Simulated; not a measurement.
**AsH₄+ (singlet): one geometry, many settings at scale of all distances = 1.000**

Aim: run AsH₄+ (singlet) at one geometry under a spread of methods and options, and see what each costs and gives.

Computed with an electronic-structure code, Gaussian basis. Level: the settings change from run to run.

17 further runs of the same task are left out: 14 that didn't finish, 3 set aside as unsound or not needed.

### Step 1. The geometry

The geometry derives from a PBE0/def2-TZVP stationary point (not a proven minimum). All distances are scaled together. No spin-orbit coupling is included. The filled d shell of As may be among the frozen orbitals whatever the setting's name suggests; the logs give the count.

5 atoms, charge 1, spin multiplicity 1.

Atoms are counted from 1 here; the program's logs count them from 0.

Bond lengths: As1–H2 1.490 Å, As1–H3 1.490 Å, As1–H4 1.490 Å, As1–H5 1.490 Å. Angles: H2–As1–H3 109.5°, H2–As1–H4 109.5°, H2–As1–H5 109.5°, H3–As1–H4 109.5°, H3–As1–H5 109.5°, H4–As1–H5 109.5°.

Geometry (Å):

```
As    0.0000    0.0000    0.0000
H     0.8591    0.8618    0.8601
H    -0.8626   -0.8579    0.8605
H    -0.8581    0.8589   -0.8640
H     0.8616   -0.8628   -0.8566
```

### Step 2. MP2 on UHF/cc-pVDZ

in.yaml

```yaml
crystal:
  periodic: [false, false, false]
  atoms:
    - {symbol: As, position_ang: [0.000000, 0.000000, 0.000000]}
    - {symbol: H, position_ang: [0.859076, 0.861798, 0.860132]}
    - {symbol: H, position_ang: [-0.862586, -0.857884, 0.860532]}
    - {symbol: H, position_ang: [-0.858082, 0.858870, -0.864044]}
    - {symbol: H, position_ang: [0.861592, -0.862784, -0.856620]}
basis:
  gaussian: {orbitals: cc-pVDZ}
total_charge: 1
magnetization: {spin_polarized: true, initial_magnetization: 0}
hamiltonian: {pseudopotentials: {relativity: scalar}}
correlation: {method: mp2, electrons: all}
scf: {lower_state_search: light}
output: {forces: true}
```

The run is started by

```
$ dft run in.yaml --threads 1 --pin off --events-out ev --progress --plain --max-ram 2393MiB
```

The log of the run:

```text
Functional definition: HF
  name "HF"
  cite "Fock, Z. Phys. 61, 126 (1930) doi:10.1007/BF01340294"
  parent pbe
  exchange = exact_x
  correlation = 0
498 factors; integrals over basis functions are off by at most 1.1e-3 eV
mean field evaluation 1: about -61377.5545 eV, gradient 7.5e0 eV
mean field evaluation 2: about -61377.5555 eV, gradient 7.5e0 eV
mean field evaluation 4: about -61378.1290 eV, gradient 5.8e-1 eV
mean field evaluation 8: about -61378.1331 eV, gradient 1.5e-6 eV
mean field -61378.13311983 eV, -2255.6047885607 hartree, gradient 1.5e-6 eV, S^2 0.000000; 0 other end points of the search recorded, 0 dependent functions left out
reference -61378.13311983 eV, -2255.6047885607 hartree; 18, 18 occupied and 29, 29 virtual orbitals, 498 factors
second order -4.09179872 eV of doubles, -0.00000000 eV of singles
the calculation of the forces begins
Total energy: -61382.22491855 eV, -2255.7551593902 hartree
Relativity: scalar
Atom 0 at     0.000000     0.000000     0.000000 Å, force    -0.000000    -0.000000     0.000000 eV/Å
Atom 1 at     0.859076     0.861798     0.860132 Å, force    -0.139958    -0.140402    -0.140130 eV/Å
Atom 2 at    -0.862586    -0.857884     0.860532 Å, force     0.140530     0.139764    -0.140195 eV/Å
Atom 3 at    -0.858082     0.858870    -0.864044 Å, force     0.139796    -0.139924     0.140767 eV/Å
Atom 4 at     0.861592    -0.862784    -0.856620 Å, force    -0.140368     0.140562     0.139557 eV/Å
Dipole moment:     0.000000    -0.000000     0.000000 e Å
```

It took 0.93 s on 1 thread of Arm Neoverse V2, shared host.

From the report: ⟨S²⟩ of the determinant 0.000 (pure singlet: 0.00).

### Step 3. CASSCF(2,2)/def2-SVP

Edit in.yaml of step 2 so:

```diff
@@ -9,8 +9,4 @@
 basis:
-  gaussian: {orbitals: cc-pVDZ}
+  gaussian: {orbitals: def2-SVP}
 total_charge: 1
-magnetization: {spin_polarized: true, initial_magnetization: 0}
-hamiltonian: {pseudopotentials: {relativity: scalar}}
-correlation: {method: mp2, electrons: all}
-scf: {lower_state_search: light}
-output: {forces: true}
+correlation: {active_space: {window: {electrons: 2, orbitals: 2}}}
```

The command is unchanged.

The log of the run:

```text
Functional definition: HF
  name "HF"
  cite "Fock, Z. Phys. 61, 126 (1930) doi:10.1007/BF01340294"
  parent pbe
  exchange = exact_x
  correlation = 0
520 factors; integrals over basis functions are off by at most 9.4e-4 eV
mean field evaluation 1: about -60842.8865 eV, gradient 1.1e1 eV
mean field evaluation 2: about -60842.8951 eV, gradient 1.1e1 eV
mean field evaluation 4: about -60843.4637 eV, gradient 1.7e0 eV
mean field evaluation 8: about -60843.4720 eV, gradient 1.2e-4 eV
mean field -60843.47202620 eV, -2235.9563557761 hartree, gradient 1.2e-6 eV, S^2 0.000000; 0 other end points of the search recorded, 0 dependent functions left out
reference -60843.47202620 eV, -2235.9563557761 hartree; 18, 18 occupied and 34, 34 virtual orbitals, 520 factors
state -60843.87782951 eV, -2235.9712687729 hartree
Total energy: -60843.87782951 eV, -2235.9712687729 hartree
```

It took 0.84 s on 1 thread of Arm Neoverse V2, shared host.

From the report: 4 determinants; active occupations 1.98, 0.02.

### Step 4. CASSCF(4,3)/def2-SVP

Edit in.yaml of step 3 so:

```diff
@@ -9,4 +9,5 @@
 basis:
-  gaussian: {orbitals: def2-SVP}
+  gaussian: {orbitals: def2-SVP, point_charges: [{charge: 1.00, position_ang: [4.223, 0.599, -0.884]}]}
 total_charge: 1
-correlation: {active_space: {window: {electrons: 2, orbitals: 2}}}
+correlation: {active_space: {window: {electrons: 4, orbitals: 3}}}
+scf: {lower_state_search: light}
```

Same command.

The log of the run:

```text
Functional definition: HF
  name "HF"
  cite "Fock, Z. Phys. 61, 126 (1930) doi:10.1007/BF01340294"
  parent pbe
  exchange = exact_x
  correlation = 0
520 factors; integrals over basis functions are off by at most 9.1e-4 eV
mean field evaluation 1: about -60839.6559 eV, gradient 1.1e1 eV
mean field evaluation 2: about -60839.6644 eV, gradient 1.1e1 eV
mean field evaluation 4: about -60840.2375 eV, gradient 1.7e0 eV
mean field evaluation 8: about -60840.2457 eV, gradient 1.4e-4 eV
mean field -60840.24573324 eV, -2235.8377916967 hartree, gradient 1.2e-6 eV, S^2 0.000000; 0 other end points of the search recorded, 0 dependent functions left out
reference -60840.24573324 eV, -2235.8377916967 hartree; 18, 18 occupied and 34, 34 virtual orbitals, 520 factors
state -60840.65894179 eV, -2235.8529768311 hartree
2 active orbitals were swapped for others, from the solution at -60840.65496486 eV, -2235.8528306814 hartree to that at -60840.65894179 eV, -2235.8529768311 hartree; typed "places" are swapped only where nearly empty or full, and so, without "given_window_search", are "orbital_numbers", "shells" and a window whose orbitals a file names under [Active]
Total energy: -60840.65894179 eV, -2235.8529768311 hartree
```

Wall time 2.7 s (1 thread of Arm Neoverse V2, shared host).

From the report: 9 determinants; active occupations 2.00, 1.98, 0.02.

### Step 5. CCSD(T) on UHF/6-31G

Edit in.yaml of step 4 so:

```diff
@@ -9,5 +9,6 @@
 basis:
-  gaussian: {orbitals: def2-SVP, point_charges: [{charge: 1.00, position_ang: [4.223, 0.599, -0.884]}]}
+  gaussian: {orbitals: 6-31G}
 total_charge: 1
-correlation: {active_space: {window: {electrons: 4, orbitals: 3}}}
-scf: {lower_state_search: light}
+magnetization: {spin_polarized: true, initial_magnetization: 0}
+correlation: {method: ccsd_t, electrons: valence}
+output: {forces: true}
```

Launched as before.

The log of the run:

```text
Functional definition: HF
  name "HF"
  cite "Fock, Z. Phys. 61, 126 (1930) doi:10.1007/BF01340294"
  parent pbe
  exchange = exact_x
  correlation = 0
378 factors; integrals over basis functions are off by at most 3.5e-4 eV
mean field evaluation 1: about -60840.2772 eV, gradient 6.6e0 eV
mean field evaluation 2: about -60840.2800 eV, gradient 6.6e0 eV
mean field evaluation 4: about -60840.6344 eV, gradient 9.0e-1 eV
mean field evaluation 8: about -60840.6368 eV, gradient 2.4e-6 eV
mean field -60840.63684045 eV, -2235.8521646216 hartree, gradient 7.2e-6 eV, S^2 0.000000; 0 other end points of the search recorded, 0 dependent functions left out
9 core orbitals not correlated: weight in the atoms' cores, before any rotation towards them, 1.000 or more for the frozen orbitals, at most 0.000 for the correlated occupied ones
reference -60840.63684045 eV, -2235.8521646216 hartree; 9, 9 occupied and 19, 19 virtual orbitals, 378 factors
second order -5.85779536 eV of doubles, -0.00000000 eV of singles
cycle   1  -5.92813595 eV  change   -7.0e-2 eV  update   5.6e-2
cycle   2  -6.20164562 eV  change   -2.7e-1 eV  update   2.0e-2
cycle   3  -6.20347147 eV  change   -1.8e-3 eV  update   4.6e-3
cycle   4  -6.20366631 eV  change   -1.9e-4 eV  update   1.1e-3
cycle   5  -6.20451895 eV  change   -8.5e-4 eV  update   3.3e-4
cycle   6  -6.20442317 eV  change    9.6e-5 eV  update   1.0e-4
cycle   7  -6.20442442 eV  change   -1.3e-6 eV  update   1.9e-5
cycle   8  -6.20443618 eV  change   -1.2e-5 eV  update   3.9e-6
cycle   9  -6.20443560 eV  change    5.9e-7 eV  update   6.3e-7
perturbative correction -0.05905290 eV, -0.0021701542 hartree
the calculation of the forces begins
mean field evaluation 16: about -60840.6368 eV, gradient 7.2e-6 eV
Total energy: -60846.90032895 eV, -2236.0823435785 hartree
Atom 0 at     0.000000     0.000000     0.000000 Å, force    -0.000000    -0.000000     0.000000 eV/Å
Atom 1 at     0.859076     0.861798     0.860132 Å, force     0.094733     0.095033     0.094850 eV/Å
Atom 2 at    -0.862586    -0.857884     0.860532 Å, force    -0.095120    -0.094602     0.094894 eV/Å
Atom 3 at    -0.858082     0.858870    -0.864044 Å, force    -0.094624     0.094710    -0.095282 eV/Å
Atom 4 at     0.861592    -0.862784    -0.856620 Å, force     0.095011    -0.095142    -0.094463 eV/Å
Dipole moment:    -0.000000     0.000000     0.000000 e Å
```

Run time: 1.7 s. Hardware: 1 thread of Arm Neoverse V2, shared host.

From the report: ⟨S²⟩ of the determinant 0.000 (pure singlet: 0.00); correlation -6.2635 eV; T1 0.004; largest double amplitude 0.05.

### Step 6. CCSD on UHF/6-31G*

Edit in.yaml of step 5 so:

```diff
@@ -9,6 +9,6 @@
 basis:
-  gaussian: {orbitals: 6-31G}
+  gaussian: {orbitals: "6-31G*"}
 total_charge: 1
 magnetization: {spin_polarized: true, initial_magnetization: 0}
-correlation: {method: ccsd_t, electrons: valence}
-output: {forces: true}
+correlation: {method: ccsd, electrons: all}
+scf: {omitted_lower_state_checks: [cluster_reference]}
```

Launched as before.

The log of the run:

```text
Functional definition: HF
  name "HF"
  cite "Fock, Z. Phys. 61, 126 (1930) doi:10.1007/BF01340294"
  parent pbe
  exchange = exact_x
  correlation = 0
these checks for a lower state are left out or cut short: cluster_reference
459 factors; integrals over basis functions are off by at most 4.5e-4 eV
mean field evaluation 1: about -60842.2763 eV, gradient 7.7e0 eV
mean field evaluation 2: about -60842.2755 eV, gradient 7.7e0 eV
mean field evaluation 4: about -60842.8020 eV, gradient 1.3e0 eV
mean field evaluation 8: about -60842.8102 eV, gradient 1.8e-6 eV
mean field -60842.81022589 eV, -2235.9320350635 hartree, gradient 3.6e-6 eV, S^2 0.000000; 0 other end points of the search recorded, 0 dependent functions left out
reference -60842.81022589 eV, -2235.9320350635 hartree; 18, 18 occupied and 25, 25 virtual orbitals, 459 factors
second order -8.55800992 eV of doubles, -0.00000000 eV of singles
cycle   1  -8.28345407 eV  change    2.7e-1 eV  update   6.5e-2
cycle   2  -8.63158755 eV  change   -3.5e-1 eV  update   2.3e-2
cycle   3  -8.65326422 eV  change   -2.2e-2 eV  update   8.7e-3
cycle   4  -8.64955048 eV  change    3.7e-3 eV  update   1.5e-3
cycle   5  -8.65104760 eV  change   -1.5e-3 eV  update   3.7e-4
cycle   6  -8.65072260 eV  change    3.2e-4 eV  update   1.2e-4
cycle   7  -8.65066834 eV  change    5.4e-5 eV  update   2.6e-5
cycle   8  -8.65068312 eV  change   -1.5e-5 eV  update   6.8e-6
Total energy: -60851.46090901 eV, -2236.2499418046 hartree
Checks for a lower state left out: cluster_reference
```

It took 1.1 s on 1 thread of Arm Neoverse V2, shared host.

From the report: ⟨S²⟩ of the determinant 0.000 (pure singlet: 0.00); correlation -8.6507 eV; T1 0.006; largest double amplitude 0.04.

### Step 7. NEVPT2(4,9)/6-31G

Edit in.yaml of step 6 so:

```diff
@@ -9,6 +9,4 @@
 basis:
-  gaussian: {orbitals: "6-31G*"}
+  gaussian: {orbitals: 6-31G}
 total_charge: 1
-magnetization: {spin_polarized: true, initial_magnetization: 0}
-correlation: {method: ccsd, electrons: all}
-scf: {omitted_lower_state_checks: [cluster_reference]}
+correlation: {method: sc_nevpt2, electrons: valence, active_space: {window: {electrons: 4, orbitals: 9}}}
```

Same command.

The log of the run:

```text
Functional definition: HF
  name "HF"
  cite "Fock, Z. Phys. 61, 126 (1930) doi:10.1007/BF01340294"
  parent pbe
  exchange = exact_x
  correlation = 0
378 factors; integrals over basis functions are off by at most 3.5e-4 eV
mean field evaluation 1: about -60840.2772 eV, gradient 9.3e0 eV
mean field evaluation 2: about -60840.2800 eV, gradient 9.3e0 eV
mean field evaluation 4: about -60840.6342 eV, gradient 1.3e0 eV
mean field evaluation 8: about -60840.6368 eV, gradient 3.8e-7 eV
mean field -60840.63684045 eV, -2235.8521646216 hartree, gradient 9.6e-6 eV, S^2 0.000000; 0 other end points of the search recorded, 0 dependent functions left out
reference -60840.63684045 eV, -2235.8521646216 hartree; 18, 18 occupied and 19, 19 virtual orbitals, 378 factors
state -60841.71477596 eV, -2235.8917780211 hartree
state -60841.71477596 eV, -2235.8917780211 hartree; corrected -60846.95732957 eV, -2236.0844383125 hartree
Total energy: -60846.95732957 eV, -2236.0844383125 hartree
```

Run time: 5.5 s. Hardware: 1 thread of Arm Neoverse V2, shared host.

From the report: 432 determinants; active occupations 1.98, 1.97, 0.03, 0.02, 0.00, 0.00, 0.00, 0.00, 0.00.

### Step 8. The runs in one table

| level | correlated | functions | energy (eV) | time |
| --- | --- | --- | --- | --- |
| MP2 on UHF/cc-pVDZ (relativity set) | all | 47 | -61382.2249 | 0.93 s |
| CASSCF(2,2)/def2-SVP |  | 52 | -60843.8778 | 0.84 s |
| CASSCF(4,3)/def2-SVP (beside a point charge) |  | 52 | -60840.6589 | 2.7 s |
| CCSD(T) on UHF/6-31G | valence | 37 | -60846.9003 | 1.7 s |
| CCSD on UHF/6-31G* | all | 43 | -60851.4609 | 1.1 s |
| NEVPT2(4,9)/6-31G | valence | 37 | -60846.9573 | 5.5 s |

### Step 9. Outcome

```
quantity                         value
    runs                             6
quickest  CASSCF(2,2)/def2-SVP, 0.84 s
 slowest      NEVPT2(4,9)/6-31G, 5.5 s
```

Total energies in different bases, with other cores or another treatment of relativity can't be set against each other. NEVPT2(4,9)/6-31G took 7 times as long as CASSCF(2,2)/def2-SVP; the jobs differ in more than the method.
